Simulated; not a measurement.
# Al2InN3: energy over volume and cell shape, part 4 of 4

How does the energy of Al2InN3 (Cmc2_1, No. 36; 12 atoms in the cell) change over two coordinates at once? A grid of runs gives the map.

DFT LDA, scalar-relativistic, plane waves, PAW.

## 11. Point (11.58 Å³, 0.974)

Input file input.yaml:

```yaml
crystal:
  lattice:
    - [4.8795594646, -2.7322336389, 0.0]
    - [4.8795594646, 2.7322336389, 0.0]
    - [0.0, 0.0, 5.2126712961]
  atoms:
    - { symbol: Al, position: [0.0079415211, 0.3349865408, 0.9916859604] }
    - { symbol: Al, position: [0.6650134592, 0.9920584789, 0.9916859604] }
    - { symbol: Al, position: [0.9920584789, 0.6650134592, 0.4916859604] }
    - { symbol: Al, position: [0.3349865408, 0.0079415211, 0.4916859604] }
    - { symbol: In, position: [0.3221999761, 0.6778000239, 0.9874513034] }
    - { symbol: In, position: [0.6778000239, 0.3221999761, 0.4874513034] }
    - { symbol: "N", position: [0.0350941391, 0.333373531, 0.3562094523] }
    - { symbol: "N", position: [0.666626469, 0.9649058609, 0.3562094523] }
    - { symbol: "N", position: [0.9649058609, 0.666626469, 0.8562094523] }
    - { symbol: "N", position: [0.333373531, 0.0350941391, 0.8562094523] }
    - { symbol: "N", position: [0.3002606421, 0.6997393579, 0.4047578412] }
    - { symbol: "N", position: [0.6997393579, 0.3002606421, 0.9047578412] }
basis:
  ecutwfc: 520.0
kpoints:
  mp_grid: { grid: [6, 6, 6] }
hamiltonian:
  xc: lda
  pseudopotentials: { kind: paw, paw: { folder: soft_1 } }
scf:
  occupations: { method: gaussian, width: 0.05 }
output:
  forces: true
  stress: true
  eigenvalues: true
  write_density: true
  write_potential: true
  elf: true
  volumetric_format: npy
```

Started as:

```
dft run input.yaml --threads 4 --pin off --max-ram 8192MiB --backend cpu --events-out ev --progress --plain --runs-dir out
```

Standard output, shortened:

```text
[...]
SCF converged after 8 iterations
Free energy (F): -15221.527839 eV
[...]
E sigma→0 (E₀):  -15221.527839 eV
Fermi energy:    9.441257 eV
[...]
--- Forces (eV/Å), atoms counted from 1 ---
  atom   1  Al    -0.04067009     0.22848927     0.16994009
  atom   2  Al     0.04067009     0.22848927     0.16994009
  atom   3  Al     0.04067009    -0.22848927     0.16994009
  atom   4  Al    -0.04067009    -0.22848927     0.16994009
  atom   5  In     0.00000000     0.33062983     0.12761737
  atom   6  In     0.00000000    -0.33062983     0.12761737
  atom   7  N     -0.03886327     0.27933137    -0.18979164
  atom   8  N      0.03886327     0.27933137    -0.18979164
[...]
--- Stress (GPa, compression-positive) ---
       -2.426302       0.000000       0.000000
        0.000000       5.945881       0.000000
        0.000000       0.000000      -3.059512
  P = ⅓ Tr σ = 0.1534 GPa (1.534 kbar)
--- Band table (eV; the first three rows and the last of 52) ---
[...]
```

Wall time 26 s (4 threads of Arm Neoverse N1, shared host); peak memory 0.67 GiB.

On the map this point reads 6 meV/atom.

## 12. Grid point (12.51 Å³, 1.083)

input.yaml: that of step 11 with these lines changed.

```diff
@@ -2,5 +2,5 @@
   lattice:
-    - [4.8795594646, -2.7322336389, 0.0]
-    - [4.8795594646, 2.7322336389, 0.0]
-    - [0.0, 0.0, 5.2126712961]
+    - [4.8309904928, -3.0103829971, 0.0]
+    - [4.8309904928, 3.0103829971, 0.0]
+    - [0.0, 0.0, 5.1607866769]
   atoms:
@@ -31,5 +31 @@
   eigenvalues: true
-  write_density: true
-  write_potential: true
-  elf: true
-  volumetric_format: npy
```

Started as:

```
dft run input.yaml --threads 4 --pin off --max-ram 8192MiB --backend cpu --events-out ev --progress --plain --runs-dir out
```

Standard output, shortened:

```text
[...]
SCF converged after 8 iterations
Free energy (F): -15220.630086 eV
[...]
E sigma→0 (E₀):  -15220.630086 eV
Fermi energy:    8.303583 eV
[...]
--- Forces (eV/Å), atoms counted from 1 ---
  atom   1  Al     0.03815986    -0.25230925    -0.32901106
  atom   2  Al    -0.03815986    -0.25230925    -0.32901106
  atom   3  Al    -0.03815986     0.25230925    -0.32901106
[...]
  atom   5  In     0.00000000    -0.41963446    -0.22542575
  atom   6  In    -0.00000000     0.41963446    -0.22542575
  atom   7  N      0.08353812    -0.38373672     0.39642654
  atom   8  N     -0.08353812    -0.38373672     0.39642654
[...]
--- Stress (GPa, compression-positive) ---
       -5.723610       0.000000       0.000000
        0.000000     -24.645391       0.000000
        0.000000       0.000000      -4.292542
  P = ⅓ Tr σ = -11.5538 GPa (-115.538 kbar)
--- Band table (eV; the first three rows and the last of 52) ---
[...]
```

Wall time 19 s (4 threads of Arm Neoverse N1, shared host); peak memory 0.68 GiB.

On the map this point reads 80 meV/atom.

## 13. Variant: symmetry.detect false, lower_state_search off, ecutwfc left out

input.yaml: that of step 12 with these lines changed.

```diff
@@ -18,4 +18,3 @@
     - { symbol: "N", position: [0.6997393579, 0.3002606421, 0.9047578412] }
-basis:
-  ecutwfc: 520.0
+  symmetry: { detect: false }
 kpoints:
@@ -27,5 +26,6 @@
   occupations: { method: gaussian, width: 0.05 }
+  lower_state_search: "off"
 output:
   forces: true
+  eigenvalues: true
   stress: true
-  eigenvalues: true
```

Started as:

```
dft run input.yaml --threads 4 --pin off --max-ram 8192MiB --backend cpu --events-out ev --progress --plain --runs-dir out
```

Standard output:

```text
Warning: <dir> the record states the generating functional pbe (its physics header spells it `PBE`), which answers neither for hamiltonian.xc's functional nor for the lda family's — results may be inconsistent (PPs are generated against a specific XC)
Warning: <dir> the record states the generating functional pbe (its physics header spells it `PBE`), which answers neither for hamiltonian.xc's functional nor for the lda family's — results may be inconsistent (PPs are generated against a specific XC)
Warning: <dir> the record states the generating functional pbe (its physics header spells it `PBE`), which answers neither for hamiltonian.xc's functional nor for the lda family's — results may be inconsistent (PPs are generated against a specific XC)
Warning: RAYON_NUM_THREADS=4 ignored (pool sized by the plan → 4); use --threads N
[... 8 set-up lines as earlier in the session ...]
Crystal: 12 atoms, lattice volume = 150.108 Å³
Basis set: ecut = 420 eV, 2915 PW (Γ)
Bands: 46, of which v1, the nominal top of the filled ones, is band 34 counted from 1 (33 counted from 0)
Symmetry: 1 space group operations
k-points: 112 of 216 (time reversal used)
[... 13 set-up lines as earlier in the session ...]
SCF iter   1: F=—  HF=-15226.182503 eV  |F-HF|=—  |Δ(HF+E_count)|=         —  Δρ=9.77e-2  dr2=1.81e1  ethr=3.10e-3  ⟨swp⟩=6.2  Hψ=21238  notcnv=0  defer=99
preconditioner: auto → Resta (q_TF=auto, 2.391 Å⁻¹)  ε∞=4.0  [insulator: Δε(μ)=2.923 eV  Ē_g=14.512 eV  σ=0.050 eV  W_gap=1.00  n_scr=26 (ndim 8)  ℏωp=25.0 eV  f_vac=0.000  D(μ)=0.00/eV (n_scr^D=0)  ε∞_Penn≈4.0]
SCF iter   2: F=—  HF=-15221.604590 eV  |F-HF|=—  |Δ(HF+E_count)|=    4.58e0  Δρ=4.13e-2  dr2=3.06e0  ethr=3.10e-3  ⟨swp⟩=2.9  Hψ=10830  notcnv=0  defer=652
SCF iter   3: F=—  HF=-15220.640640 eV  |F-HF|=—  |Δ(HF+E_count)|=   9.64e-1  Δρ=1.00e-2  dr2=1.29e-1  ethr=3.10e-3  ⟨swp⟩=2.0  Hψ=7206  notcnv=0  defer=652
SCF iter   4: F=—  HF=-15220.606438 eV  |F-HF|=—  |Δ(HF+E_count)|=   3.42e-2  Δρ=1.18e-3  dr2=1.86e-3  ethr=1.90e-4  ⟨swp⟩=2.1  Hψ=6762  notcnv=0  defer=656
SCF iter   5: F=—  HF=-15220.606971 eV  |F-HF|=—  |Δ(HF+E_count)|=   5.33e-4  Δρ=2.84e-4  dr2=1.21e-4  ethr=2.74e-6  ⟨swp⟩=2.8  Hψ=8481  notcnv=0  defer=320
automatic band count: iteration 5 solves 43 bands in place of 46: the levels show a gap, and the empty bands left out lie too high to hold charge; the band table lists the bands solved (type scf.n_extra_bands for more)
SCF iter   6: F=—  HF=-15220.606962 eV  |F-HF|=—  |Δ(HF+E_count)|=   8.81e-6  Δρ=6.86e-5  dr2=5.99e-6  ethr=1.78e-7  ⟨swp⟩=2.1  Hψ=8317  notcnv=0  defer=320
SCF iter   7: F=—  HF=-15220.606964 eV  |F-HF|=—  |Δ(HF+E_count)|=   1.35e-6  Δρ=1.71e-5  dr2=3.36e-7  ethr=8.80e-9  ⟨swp⟩=2.8  Hψ=9043  notcnv=0  defer=320
SCF iter   8: F=-15220.606963 eV  HF=-15220.606963 eV  |F-HF|=7.89e-9  |Δ(HF+E_count)|=   1.07e-7  Δρ=3.21e-6  dr2=1.36e-8  ethr=1.47e-10  ⟨swp⟩=12.3  Hψ=22697  notcnv=0
SCF 1 converged in 8 iterations: F = -15220.606963 eV  dr2 = 1.36e-8
SCF converged after 8 iterations
Free energy (F): -15220.606963 eV
Harris-Foulkes:  -15220.606963 eV  (|F-HF|=7.89e-9)
Internal energy: -15220.606963 eV  (E = F + TS)
E sigma→0 (E₀):  -15220.606963 eV
Fermi energy:    8.303312 eV
--- Per-component energies (eV) ---
  E_band       = 4.303073
  E_kinetic    = 1305.629824
  E_local      = -3588.102039  (includes V_loc(G=0)·N_el)
  E_nonlocal   = 919.784970
  E_hartree    = 1410.252275
  E_xc         = -786.339224
  E_vxc        = -748.730278  (∫ρ·V_xc dr)
  E_paw        = -10636.167846  (= ΣΔE_a)
  E_vpaw       = -704.789186  (= ΣTr[D̂ρ^β])
  E_aug_tail   = 0.004971  (compensation charges beyond the density's cutoff)
  E_ewald      = -3846.942093
  E_core_change = 1.272200  (= ΣΔE_core)
  E_smearing   = -0.000000  (= −TS)
  E_closure    = -0.000000  (closes the sum)
  Σ components = -15220.606963   (vs F -15220.606963, Δ=0.00e0)
--- Forces (eV/Å), atoms counted from 1 ---
  atom   1  Al     0.03814240    -0.25202758    -0.32882584
  atom   2  Al    -0.03814243    -0.25202748    -0.32882575
  atom   3  Al    -0.03814242     0.25202760    -0.32882584
  atom   4  Al     0.03814250     0.25202751    -0.32882577
  atom   5  In     0.00000002    -0.41887449    -0.22511567
  atom   6  In     0.00000000     0.41887449    -0.22511569
  atom   7  N      0.08308745    -0.38320971     0.39635508
  atom   8  N     -0.08308743    -0.38320963     0.39635516
  atom   9  N     -0.08308745     0.38320961     0.39635513
  atom  10  N      0.08308744     0.38320970     0.39635507
  atom  11  N      0.00000002    -0.34930643     0.09004760
  atom  12  N      0.00000002     0.34930645     0.09004758
  max |Σ_I F_I| component: 1.89e-5 eV/Å
--- Stress (GPa, compression-positive) ---
       -5.733580       0.000000       0.000000
        0.000000     -24.642616       0.000000
        0.000000       0.000000      -4.302204
  P = ⅓ Tr σ = -11.5595 GPa (-115.595 kbar)
--- Band table (eV; the first three rows and the last of 112) ---
  k-point 0: bands = ["-7.0923", "-6.6283", "-6.3629", "-6.2384", "-6.2224", "-5.9716", "-5.4721", "-5.4407", "-5.4021", "-5.3946", "-5.2763", "-4.5160", "-4.2464", "-4.1031", "-3.8167", "-3.7534", "1.8345", "2.9092", "2.9158", "3.1943", "3.1977", "3.8266", "3.9639", "4.8606", "4.9539", "5.0115", "5.2522", "5.3870", "5.4331", "6.3440", "6.7290", "7.0686", "7.3512", "7.3530", "9.2533", "11.1620", "12.5710", "12.6736", "14.3170", "14.4341", "14.7320", "15.1917", "15.9126"]
  k-point 1: bands = ["-7.0166", "-6.6016", "-6.3110", "-6.2360", "-6.2228", "-5.9847", "-5.4636", "-5.4382", "-5.4136", "-5.3996", "-5.2902", "-4.5995", "-4.2281", "-4.1027", "-3.8907", "-3.8666", "2.1633", "2.8530", "2.9216", "3.0097", "3.0939", "3.4194", "3.5532", "5.0808", "5.1325", "5.2761", "5.4163", "5.5984", "5.9337", "6.4103", "6.7626", "6.7836", "7.0286", "7.2982", "9.7439", "11.2253", "12.8726", "12.9354", "14.3247", "14.3912", "14.6747", "15.1179", "15.3965"]
  k-point 2: bands = ["-6.8290", "-6.5702", "-6.2309", "-6.2240", "-6.1743", "-6.0107", "-5.4386", "-5.4318", "-5.4254", "-5.4111", "-5.3190", "-4.8980", "-4.1835", "-4.1095", "-4.0602", "-3.9794", "2.4927", "2.5274", "2.7210", "2.8471", "3.3775", "3.4295", "3.4631", "4.5904", "4.6005", "5.5209", "5.9610", "5.9876", "6.3888", "6.7761", "6.8283", "6.8656", "6.9151", "7.1502", "10.5421", "11.3713", "13.4670", "13.5346", "14.1856", "14.2173", "14.2924", "14.5582", "14.8065"]
  k-point 111: bands = ["-6.4335", "-6.4335", "-6.4100", "-6.4100", "-5.8331", "-5.8331", "-5.4392", "-5.4392", "-5.4149", "-5.4149", "-4.9101", "-4.9101", "-4.6643", "-4.6643", "-4.3493", "-4.3493", "1.8765", "1.8765", "3.0642", "3.0642", "3.5512", "3.5512", "5.5962", "5.5962", "5.6693", "5.6693", "5.7904", "5.7904", "6.2327", "6.2327", "6.5029", "6.5029", "6.7857", "6.7857", "11.8532", "11.8532", "12.6680", "12.6680", "12.7113", "12.7113", "14.1109", "14.1109", "15.0725"]
```

Run time: 36 s. Hardware: 4 threads of Arm Neoverse N1, shared host; peak memory 0.79 GiB.

```
    run     ending  energy change  pressure (GPa)  gap (eV)  force (eV/Å)  cycles  time
step 12  converged              0           -11.6      1.90          0.56       8  19 s
variant  converged  +1.9 meV/atom           -11.6      1.90          0.56       8  36 s
```

Changing the use of symmetry, search for lower states and cutoff moves the energy by +1.9 meV/atom. Cost: 36 s against 19 s.

## 14. Grid point (12.97 Å³, 1.000)

input.yaml: that of step 12 with these lines changed.

```diff
@@ -2,5 +2,5 @@
   lattice:
-    - [4.8309904928, -3.0103829971, 0.0]
-    - [4.8309904928, 3.0103829971, 0.0]
-    - [0.0, 0.0, 5.1607866769]
+    - [5.0224824733, -2.8885180371, 0.0]
+    - [5.0224824733, 2.8885180371, 0.0]
+    - [0.0, 0.0, 5.365351199]
   atoms:
```

Started as:

```
dft run input.yaml --threads 4 --pin off --max-ram 8192MiB --backend cpu --events-out ev --progress --plain --runs-dir out
```

Standard output, shortened:

```text
Warning: <dir> the record states the generating functional pbe (its physics header spells it `PBE`), which answers neither for hamiltonian.xc's functional nor for the lda family's — results may be inconsistent (PPs are generated against a specific XC)
[...]
Warning: RAYON_NUM_THREADS=4 ignored (pool sized by the plan → 4); use --threads N
[...]
[... 3 set-up lines as earlier in the session ...]
[...]
  atom   2  Al     0.02681552    -0.00006350    -0.00427295
  atom   3  Al     0.02681552     0.00006350    -0.00427295
  atom   4  Al    -0.02681552     0.00006350    -0.00427295
  atom   5  In     0.00000000    -0.04037836     0.05032792
  atom   6  In    -0.00000000     0.04037836     0.05032792
  atom   7  N     -0.02624220     0.02325384     0.02759414
  atom   8  N      0.02624220     0.02325384     0.02759414
[...]
--- Stress (GPa, compression-positive) ---
      -17.237344       0.000000       0.000000
        0.000000     -17.036237       0.000000
        0.000000       0.000000     -16.611410
  P = ⅓ Tr σ = -16.9617 GPa (-169.617 kbar)
--- Band table (eV; the first three rows and the last of 52) ---
[...]
```

Wall time 20 s (4 threads of Arm Neoverse N1, shared host); peak memory 0.7 GiB.

That is 81 meV/atom from the zero.

## 15. The map

49 points were computed. Energies in meV/atom, from the relaxed crystal:

| stretch along b over the lengths across it, relative to the relaxed cell ↓, volume per atom (Å³) → | 10.19 | 10.66 | 11.12 | 11.58 | 12.05 | 12.51 | 12.97 |
| --- | --- | --- | --- | --- | --- | --- | --- |
| 1.083 | 180 | 104 | 62 | 47 | 55 | 80 | 121 |
| 1.055 | 148 | 75 | 34 | 21 | 30 | 57 | 99 |
| 1.027 | 129 | 57 | 17 | 5 | 15 | 43 | 86 |
| 1.000 | 122 | 50 | 12 | 0 | 10 | 38 | 81 |
| 0.974 | 129 | 57 | 18 | 6 | 15 | 43 | 86 |
| 0.948 | 150 | 76 | 36 | 22 | 31 | 58 | 99 |
| 0.923 | 186 | 109 | 67 | 51 | 58 | 83 | 123 |

The band gap on the k-mesh (eV) at each point:

```
stretch along b over the lengths across it, relative to the relaxed cell ↓, volume per atom (Å³) →  10.19  10.66  11.12  11.58  12.05  12.51  12.97
                                                                                             1.083   3.06   2.80   2.56   2.33   2.11   1.90   1.70
                                                                                             1.055   3.12   2.86   2.61   2.38   2.16   1.95   1.75
                                                                                             1.027   3.17   2.91   2.65   2.42   2.19   1.98   1.78
                                                                                             1.000   3.21   2.94   2.69   2.44   2.22   2.00   1.80
                                                                                             0.974   3.19   2.92   2.67   2.43   2.20   1.99   1.79
                                                                                             0.948   3.09   2.83   2.58   2.34   2.12   1.91   1.72
                                                                                             0.923   2.99   2.73   2.48   2.25   2.03   1.83   1.63
```

## 16. Results

This closing draws on all 4 parts. Changes of volume or cell count from the first structure of part 1.

| quantity | value |
| --- | --- |
| relaxed cell (conventional) | a = 9.672 Å, b = 5.563 Å, c = 5.166 Å, α = 90.00°, β = 90.00°, γ = 90.00° |
| space group (0.01 Å) | Cmc2_1 (No. 36) |
| volume | 11.58 Å³/atom |
| lowest point | (11.58 Å³, 1.000), 0 meV/atom |
| highest computed point | (10.19 Å³, 0.923), 186 meV/atom above the lowest |
| band gap on the k-mesh (eV) | 1.63 at (12.97 Å³, 0.923) to 3.21 at (10.19 Å³, 1.000); 2.44 at the lowest point |
| time for all points | 16 min on 4 threads, shared host |
| step 13, run with symmetry.detect false, lower_state_search off, ecutwfc left out (against step 12) | +1.9 meV/atom |

Relaxation lowered the volume by 2.4 %. The lowest computed point is at (11.58 Å³, 1.000), which is the relaxed crystal itself. The grid shows no other well, apart from its symmetry copies. The highest computed point, (10.19 Å³, 0.923), lies 186 meV/atom above the lowest. Round the minimum the two coordinates are nearly uncoupled.

The gaps are Kohn-Sham values of a semilocal functional, not quasiparticle or optical gaps. Such gaps usually fall short of the measured ones.
